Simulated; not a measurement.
# In3SbTe2: relaxation and properties, part 3 of 4

The task, for In3SbTe2: relax cell and atoms, see whether it has a gap, which orbitals make up the states near it and how charge is shared and compare with the cell as listed.

DFT PBE, scalar-relativistic, plane waves, PAW. The steps go on from the part before.

### 4 Changing settings: occupations.method tetrahedron, width left out

The input, input.yaml:

```yaml
crystal:
  lattice:
    - [4.4203420857, 0.0, 0.0]
    - [-2.2101710429, 3.8281285396, 0.0]
    - [0.0, 0.0, 10.7182475675]
  atoms:
    - { symbol: In, position: [0.0, 0.0, 0.5] }
    - { symbol: In, position: [0.3333333333, 0.6666666667, 0.1550972649] }
    - { symbol: In, position: [0.6666666667, 0.3333333333, 0.8449027351] }
    - { symbol: Sb, position: [0.0, 0.0, 0.0] }
    - { symbol: Te, position: [0.3333333333, 0.6666666667, 0.6704695019] }
    - { symbol: Te, position: [0.6666666667, 0.3333333333, 0.3295304981] }
basis:
  ecutwfc: 420
kpoints:
  mp_grid: { grid: [9, 9, 4] }
hamiltonian:
  xc: pbe
scf:
  occupations: { method: tetrahedron }
output:
  forces: true
  eigenvalues: true
  stress: true
```

Started as:

```console
> dft run input.yaml --threads 1 --pin off --max-ram 2560MiB --backend cpu --events-out ev --progress --plain --runs-dir out
```

Output, shortened:

```text
Warning: output.forces, output.stress, relax.cell or npt_langevin: where a Kohn–Sham band that disperses or a degenerate level is filled in part under the method tetrahedron, the forces or the stress that this run publishes need not agree with its energy (scf.occupations.method in the [...]
Warning: RAYON_NUM_THREADS=1 ignored (pool sized by the plan → 1); use --threads N
[...]
Pseudopotentials: kind: paw
Pseudopotential: In, paw, valence charge 13, recommended cutoff 420 eV (normal), In.paw
Pseudopotential: Sb, paw, valence charge 15, recommended cutoff 420 eV (normal), Sb.paw
[...]
Fermi energy:    9.100696 eV
[...]
--- Forces (eV/Å), atoms counted from 1 ---
  atom   1  In    -0.00000000     0.00000000     0.00000000
  atom   2  In    -0.00000000    -0.00000000     0.01510848
  atom   3  In     0.00000000     0.00000000    -0.01510848
  atom   4  Sb     0.00000000     0.00000000     0.00000000
  atom   5  Te     0.00000000    -0.00000000     0.01233543
  atom   6  Te    -0.00000000     0.00000000    -0.01233543
[...]
--- Stress (GPa, compression-positive) ---
       -0.064246      -0.000000      -0.000000
       -0.000000      -0.064246       0.000000
       -0.000000       0.000000       0.124120
  P = ⅓ Tr σ = -0.0015 GPa (-0.015 kbar)
--- Band table (eV; the first three rows and the last of 43) ---
[...]
```

Wall time 19 s (1 thread of Arm Neoverse V2, shared host); peak memory 0.6 GiB.

```csv
run,ending,energy change,pressure (GPa),gap (eV),force (eV/Å),cycles,time
step 3,converged,0,0.0,0.00,0.00,-,2 min
variant,converged,+0.4 meV/atom (σ→0),0.0,0.00,0.02,8,19 s
```

Changing the smearing hardly moves the energy: +0.4 meV/atom.

### 5 Bands, states and charges

The input, input.yaml:

```yaml
crystal:
  lattice:
    - [4.4203420857, 0.0, 0.0]
    - [-2.2101710429, 3.8281285396, 0.0]
    - [0.0, 0.0, 10.7182475675]
  atoms:
    - { symbol: In, position: [0.0, 0.0, 0.5] }
    - { symbol: In, position: [0.3333333333, 0.6666666667, 0.1550972649] }
    - { symbol: In, position: [0.6666666667, 0.3333333333, 0.8449027351] }
    - { symbol: Sb, position: [0.0, 0.0, 0.0] }
    - { symbol: Te, position: [0.3333333333, 0.6666666667, 0.6704695019] }
    - { symbol: Te, position: [0.6666666667, 0.3333333333, 0.3295304981] }
basis:
  ecutwfc: 420
kpoints:
  mp_grid: { grid: [9, 9, 4] }
  band_path:
    path:
      - [[0.0, 0.0, 0.0], [0.5, 0.0, 0.0], [0.33333333, 0.33333333, 0.0], [0.0, 0.0, 0.0], [0.0, 0.0, 0.5], [0.5, 0.0, 0.5], [0.33333333, 0.33333333, 0.5], [0.0, 0.0, 0.5]]
      - [[0.5, 0.0, 0.5], [0.5, 0.0, 0.0]]
      - [[0.33333333, 0.33333333, 0.5], [0.33333333, 0.33333333, 0.0]]
    npoints: 14
hamiltonian:
  xc: pbe
scf:
  occupations: { method: gaussian, width: 0.1 }
  n_extra_bands: 15
output:
  forces: true
  stress: true
  eigenvalues: true
  populations: true
  dos: { projected: true, de: 0.02, nscf_kmesh: { grid: [14, 14, 6] } }
  bader: true
  write_density: true
  write_potential: true
  elf: true
  volumetric_format: npy
```

Started as:

```console
> dft run input.yaml --threads 1 --pin off --max-ram 2560MiB --backend cpu --events-out ev --progress --plain --runs-dir out
```

Output:

```text
Warning: RAYON_NUM_THREADS=1 ignored (pool sized by the plan → 1); use --threads N
scf.n_extra_bands = 15 over 43 filled bands (N_el = 86.0): the run solves 58 bands
Engine: dft, aarch64-unknown-linux-gnu
Pseudopotentials: kind: paw
Pseudopotential: In, paw, valence charge 13, recommended cutoff 420 eV (normal), In.paw
Pseudopotential: Sb, paw, valence charge 15, recommended cutoff 420 eV (normal), Sb.paw
Pseudopotential: Te, paw, valence charge 16, recommended cutoff 420 eV (normal), Te.paw
Functional definition: PBE
  parameter kappa = 0.804
  parameter beta = 0.06672455060314922
  exchange = pbe_x(kappa = kappa, mu = beta*pi^2/3)
  correlation = pbe_c(beta = beta)
Crystal: 6 atoms, lattice volume = 181.370 Å³
Basis set: ecut = 420 eV, 3581 PW (Γ), exchange–correlation on 60×60×144 points (8 copies of the dense FFT grid, shifted against one another)
Bands: 58, of which v1, the nominal top of the filled ones, is band 43 counted from 1 (42 counted from 0)
Symmetry: 12 space group operations
Space group: P-3m1 (ITA 164), of the structure as read, at distance tolerance 5.7e-5 Å
k-points: 43 of 324
Non-local potential: In, projectors of the file, l = 0: 2, l = 1: 2, l = 2: 2, l = 3: 2
Non-local potential: Sb, projectors of the file, l = 0: 2, l = 1: 2, l = 2: 2, l = 3: 2
Non-local potential: Te, projectors of the file, l = 0: 2, l = 1: 2, l = 2: 2, l = 3: 2
PAW form: soft (Blöchl's): semilocal exchange-correlation on the pseudo side does not see the compensation charge
PAW one-centre angular grid: In, 590 points (default); XC on 64 Gauss nodes
PAW one-centre angular grid: Sb, 590 points (default); XC on 64 Gauss nodes
PAW one-centre angular grid: Te, 590 points (default); XC on 64 Gauss nodes
Initial density: superposition of atomic densities (neutral atoms: chi_scale 0, normalization atom), corrected by the library's trained network
Initial wavefunctions: pseudopotential atomic-orbital guess
Functional: x = pbe(κ = 0.804, μ = 0.2195149727645171), c = pbe(β = 0.06672455060314922)
SCF iter   1: F=—  HF=-37239.199754 eV  |F-HF|=—  |Δ(HF+E_count)|=         —  Δρ=1.32e-3  dr2=1.75e-2  ethr=1.77e-3  ⟨swp⟩=6.9  Hψ=10486  notcnv=0  defer=139
preconditioner: auto → Kerker (q_TF=auto, 2.409 Å⁻¹)  [metal: Δε(μ)=0.043 eV  Ē_g=14.596 eV  σ=0.100 eV  W_gap=0.24  n_scr=50 (ndim 8)  ℏωp=20.6 eV  f_vac=0.009  D(μ)=1.74/eV (n_scr^D=4)]
SCF iter   2: F=—  HF=-37239.193352 eV  |F-HF|=—  |Δ(HF+E_count)|=   6.40e-3  Δρ=8.92e-4  dr2=8.20e-3  ethr=2.04e-5  ⟨swp⟩=2.0  Hψ=3963  notcnv=0  defer=159
SCF iter   3: F=—  HF=-37239.192804 eV  |F-HF|=—  |Δ(HF+E_count)|=   5.48e-4  Δρ=5.79e-4  dr2=1.16e-3  ethr=9.53e-6  ⟨swp⟩=3.0  Hψ=3368  notcnv=0  defer=159
SCF iter   4: F=—  HF=-37239.192611 eV  |F-HF|=—  |Δ(HF+E_count)|=   1.93e-4  Δρ=3.16e-4  dr2=2.95e-4  ethr=1.35e-6  ⟨swp⟩=1.5  Hψ=2384  notcnv=0  defer=159
SCF iter   5: F=—  HF=-37239.192564 eV  |F-HF|=—  |Δ(HF+E_count)|=   4.75e-5  Δρ=8.12e-5  dr2=3.83e-5  ethr=3.43e-7  ⟨swp⟩=2.2  Hψ=3469  notcnv=0  defer=159
SCF iter   6: F=—  HF=-37239.192559 eV  |F-HF|=—  |Δ(HF+E_count)|=   4.29e-6  Δρ=4.70e-5  dr2=3.85e-6  ethr=4.45e-8  ⟨swp⟩=2.0  Hψ=2620  notcnv=0  defer=159
SCF iter   7: F=—  HF=-37239.192559 eV  |F-HF|=—  |Δ(HF+E_count)|=   9.55e-8  Δρ=1.06e-5  dr2=4.06e-7  ethr=4.48e-9  ⟨swp⟩=2.0  Hψ=3327  notcnv=0  defer=159
SCF iter   8: F=—  HF=-37239.192560 eV  |F-HF|=—  |Δ(HF+E_count)|=   1.61e-7  Δρ=7.57e-6  dr2=1.11e-7  ethr=1.16e-10  ⟨swp⟩=18.1  Hψ=20267  notcnv=0
SCF iter   9: F=-37239.192560 eV  HF=-37239.192560 eV  |F-HF|=1.42e-9  |Δ(HF+E_count)|=   9.54e-9  Δρ=1.82e-6  dr2=1.07e-8  ethr=1.16e-10  ⟨swp⟩=8.7  Hψ=14254  notcnv=0
SCF 1 converged in 9 iterations: F = -37239.192560 eV  dr2 = 1.07e-8
NSCF: frozen V_eff on 129 k-points
NSCF: frozen V_eff on 128 k-points
SCF converged after 9 iterations
Free energy (F): -37239.192560 eV
Harris-Foulkes:  -37239.192560 eV  (|F-HF|=1.42e-9)
Internal energy: -37239.183753 eV  (E = F + TS)
E sigma→0 (E₀):  -37239.188156 eV
Entropy (-TS):   -0.008806 eV (-1.468 meV/atom)
Fermi energy:    9.050849 eV
--- Per-component energies (eV) ---
  E_band       = -799.227114
  E_kinetic    = 1291.402272
  E_local      = -7536.737316  (includes V_loc(G=0)·N_el)
  E_nonlocal   = 842.636770
  E_hartree    = 3682.222840
  E_xc         = -1032.529592
  E_vxc        = -601.554043  (∫ρ·V_xc dr)
  E_paw        = -26361.562855  (= ΣΔE_a)
  E_vpaw       = -2159.412735  (= ΣTr[D̂ρ^β])
  E_aug_tail   = -0.000312  (compensation charges beyond the density's cutoff)
  E_ewald      = -8124.615561
  E_smearing   = -0.008806  (= −TS)
  E_closure    = 0.000000  (closes the sum)
  Σ components = -37239.192560   (vs F -37239.192560, Δ=0.00e0)
--- Forces (eV/Å), atoms counted from 1 ---
  atom   1  In    -0.00000000    -0.00000000     0.00000000
  atom   2  In    -0.00000000    -0.00000000     0.00135008
  atom   3  In     0.00000000     0.00000000    -0.00135008
  atom   4  Sb     0.00000000     0.00000000     0.00000000
  atom   5  Te    -0.00000000    -0.00000000     0.00027399
  atom   6  Te     0.00000000     0.00000000    -0.00027399
  max |Σ_I F_I| component: 3.79e-19 eV/Å
--- Stress (GPa, compression-positive) ---
       -0.023272      -0.000000      -0.000000
       -0.000000      -0.023272      -0.000000
       -0.000000       0.000000      -0.034246
  P = ⅓ Tr σ = -0.0269 GPa (-0.269 kbar)
--- Band table (eV; the first three rows and the last of 43) ---
  k-point 0: bands = ["-27.6963", "-27.6963", "-27.6963", "-27.6963", "-27.6939", "-27.6939", "-27.6934", "-27.6934", "-27.6927", "-27.6925", "-19.4753", "-19.4753", "-19.4626", "-19.4626", "-19.4615", "-5.4951", "-5.4951", "-5.4923", "-5.4923", "-5.4705", "-5.4705", "-5.4640", "-5.4564", "-5.4541", "-5.4541", "-5.4509", "-5.4403", "-5.4403", "-5.4244", "-5.4244", "-2.8843", "-2.3196", "-1.0418", "3.5152", "3.5542", "7.3617", "7.7780", "7.7780", "7.8777", "7.8777", "8.1035", "8.9117", "8.9117", "10.3801", "10.4910", "11.7449", "11.7449", "11.8235", "11.9594", "11.9594", "12.1701", "14.5496", "14.6382", "14.6382", "14.9140", "14.9140", "14.9906", "16.1223"]
  k-point 1: bands = ["-27.6963", "-27.6963", "-27.6963", "-27.6963", "-27.6939", "-27.6939", "-27.6934", "-27.6934", "-27.6927", "-27.6925", "-19.4753", "-19.4753", "-19.4626", "-19.4626", "-19.4615", "-5.4989", "-5.4989", "-5.4874", "-5.4874", "-5.4708", "-5.4708", "-5.4640", "-5.4565", "-5.4541", "-5.4541", "-5.4508", "-5.4419", "-5.4419", "-5.4235", "-5.4235", "-2.8550", "-2.3843", "-0.9749", "2.8738", "4.4403", "6.5863", "7.7714", "7.7714", "7.8844", "7.8844", "8.7835", "8.9194", "8.9194", "10.1289", "10.5840", "11.4078", "11.4078", "11.6302", "12.5050", "12.5050", "12.5608", "14.0530", "14.1672", "14.1672", "14.8904", "15.1076", "15.1076", "15.5341"]
  k-point 2: bands = ["-27.6963", "-27.6963", "-27.6963", "-27.6963", "-27.6939", "-27.6939", "-27.6934", "-27.6934", "-27.6927", "-27.6925", "-19.4753", "-19.4753", "-19.4626", "-19.4626", "-19.4615", "-5.5007", "-5.5007", "-5.4843", "-5.4843", "-5.4714", "-5.4714", "-5.4640", "-5.4565", "-5.4540", "-5.4540", "-5.4508", "-5.4436", "-5.4436", "-5.4227", "-5.4227", "-2.8178", "-2.4538", "-0.9097", "2.6214", "5.3279", "5.6646", "7.7655", "7.7655", "7.8904", "7.8904", "8.9272", "8.9272", "9.4513", "9.6956", "10.6269", "11.2561", "11.2561", "11.5297", "13.0999", "13.1276", "13.1276", "13.4189", "13.5141", "13.5141", "14.7789", "15.2763", "15.4847", "15.4847"]
  k-point 42: bands = ["-27.6961", "-27.6959", "-27.6959", "-27.6958", "-27.6938", "-27.6937", "-27.6937", "-27.6934", "-27.6920", "-27.6920", "-19.4746", "-19.4746", "-19.4618", "-19.4618", "-19.4594", "-5.5576", "-5.5576", "-5.5513", "-5.4873", "-5.4873", "-5.4768", "-5.4510", "-5.4510", "-5.4481", "-5.4410", "-5.4410", "-5.4359", "-5.4189", "-5.4174", "-5.4174", "-1.6284", "-1.6284", "0.4388", "3.3544", "3.3679", "3.3679", "5.6817", "5.8138", "5.8138", "6.0612", "6.0612", "6.5997", "9.8757", "9.8973", "9.8973", "11.6179", "11.6179", "11.9411", "14.4171", "14.5533", "14.5533", "15.1748", "15.1748", "15.2757", "16.3734", "16.4693", "16.4693", "16.7223"]
--- Löwdin populations: 6 sites ---
  site symbol       q [e]
     0     In     13.0405
     1     In     13.0393
     2     In     13.0393
     3     Sb     14.9410
     4     Te     15.9104
     5     Te     15.9104
  spilling = 0.001384 (of n_electrons = 86.000000)
--- Bader charges: 6 sites ---
  site symbol  charge [e]  shift [e]
     0     In      0.6145     0.0000
     1     In      0.5270     0.0000
     2     In      0.5270     0.0000
     3     Sb     -0.4632     0.0000
     4     Te     -0.6027     0.0000
     5     Te     -0.6027     0.0000
  estimated error of the sums over rays = 2.2e-4 e
```

Run time: 2.3 min. Hardware: 1 thread of Arm Neoverse V2, shared host; peak memory 0.96 GiB.

Per atom:

```csv
atom,Löwdin electrons,Bader charge (e),Bader volume (Å³)
In1,13.04,+0.61,24.3
In2,13.04,+0.53,24.2
In3,13.04,+0.53,24.2
Sb4,14.94,-0.46,33.8
Te5,15.91,-0.60,37.5
Te6,15.91,-0.60,37.5
```

bands.tsv at the labelled points (eV, zero at the Fermi level; the bands nearest the Fermi level):

| point | band 40 | band 41 | band 42 | band 43 | band 44 | band 45 | band 46 | band 47 |
| --- | --- | --- | --- | --- | --- | --- | --- | --- |
| Γ | -1.17 | -0.95 | -0.14 | -0.14 | 1.33 | 1.44 | 2.69 | 2.69 |
| M | -2.26 | -1.78 | -1.72 | -1.12 | 0.06 | 0.39 | 3.08 | 3.27 |
| K | -1.86 | -1.86 | -1.35 | -0.40 | -0.31 | -0.31 | 4.15 | 4.15 |
| Γ | -1.17 | -0.95 | -0.14 | -0.14 | 1.33 | 1.44 | 2.69 | 2.69 |
| A | -1.16 | -0.12 | -0.12 | 0.40 | 0.65 | 1.58 | 2.21 | 2.21 |
| L | -2.24 | -1.63 | -1.31 | -0.61 | -0.56 | 1.62 | 2.27 | 2.32 |
| H | -2.99 | -2.99 | -2.45 | 0.82 | 0.85 | 0.85 | 2.57 | 2.57 |
| A | -1.16 | -0.12 | -0.12 | 0.40 | 0.65 | 1.58 | 2.21 | 2.21 |
| L | -2.24 | -1.63 | -1.31 | -0.61 | -0.56 | 1.62 | 2.27 | 2.32 |
| M | -2.26 | -1.78 | -1.72 | -1.12 | 0.06 | 0.39 | 3.08 | 3.27 |
| H | -2.99 | -2.99 | -2.45 | 0.82 | 0.85 | 0.85 | 2.57 | 2.57 |
| K | -1.86 | -1.86 | -1.35 | -0.40 | -0.31 | -0.31 | 4.15 | 4.15 |

States per cell in windows of 1 eV, from dos.tsv and pdos.tsv (zero at the Fermi level):

```
from  to  total  In 5s  In 5p  Sb 5p  Te 5p
  -8  -7   0.00   0.00   0.00   0.00   0.00
  -7  -6   0.65   0.31   0.02   0.10   0.21
  -6  -5   3.53   1.73   0.17   0.43   1.02
  -5  -4   1.83   0.60   0.27   0.22   0.55
  -4  -3   2.63   0.30   0.78   0.31   1.14
  -3  -2   4.42   0.23   1.14   0.57   2.37
  -2  -1   4.15   0.29   0.79   0.77   2.18
  -1   0   2.75   0.40   0.53   0.89   0.83
   0   1   2.71   0.80   0.61   0.47   0.70
   1   2   1.36   0.37   0.40   0.19   0.27
   2   3   3.24   0.08   2.35   0.09   0.18
   3   4   4.26   0.14   2.34   0.18   0.45
   4   5   4.95   0.14   2.22   0.30   0.65
   5   6   4.14   0.08   1.70   0.36   0.51
```

Below -8 eV lie 66 or so more states.

Density in a lattice plane of the grid's cell (edges 4.42 and 10.72 Å, at 0.000 of the third edge), which holds In and Sb.

Values in e/Å³, 12 rows by 6 columns:
```
 0.83  0.37  0.14  0.11  0.14  0.37
 0.07  0.07  0.11  0.18  0.12  0.07
 0.02  0.04  0.13  0.21  0.13  0.04
 0.05  0.07  0.17  0.28  0.17  0.07
 0.89  0.29  0.12  0.12  0.12  0.29
12.99  1.84  0.11  0.05  0.11  1.84
 0.89  0.29  0.12  0.12  0.12  0.29
 0.05  0.07  0.17  0.28  0.17  0.07
 0.02  0.04  0.13  0.21  0.13  0.04
 0.07  0.07  0.12  0.18  0.11  0.07
 0.83  0.37  0.14  0.11  0.14  0.37
23.12  1.67  0.17  0.07  0.17  1.67
```
Columns run along the first of these edges and rows up along the second, over one cell in 6 and 12 even steps from the bottom left corner. Atoms in the plane (fractional): In at (0.00, 0.50), Sb at (0.00, 0.00).

ELF in the same plane.

Ten even steps from ' ' (0.00) to '@' (0.66):
```
..--**##==::==##**--
****%%++------++%%**
**++==----------==++
    ..::------::..  
    ..==**##**==..  
    ::##@@@@@@##::  
::::--##@@@@@@##--::
------++##%%##++----
..------------------
    ==--......--==  
..------------------
------++##%%##++----
::::--##@@@@@@##--::
    ::##@@@@@@##::  
    ..==**##**==..  
    ..::------::..  
**++==----------==++
****%%++------++%%**
..--**##==::==##**--
    ++##--..--##++  
```
Columns run along the first of these edges and rows up along the second, over one cell in 10 and 20 even steps from the bottom left corner. Atoms in the plane (fractional): In at (0.00, 0.50), Sb at (0.00, 0.00).

Both are smooth fields of the valence electrons: close to the nuclei they are not physical.

The highest ELF values outside the cores: 0.67 on the Te–In line, 1.3 Å from Te; 0.62 beside Te, off the lines to its neighbours, 1.4 Å from Te; 0.59 on the Sb–In line, 1.4 Å from Sb.

(Part 3 of 4 ends here.)
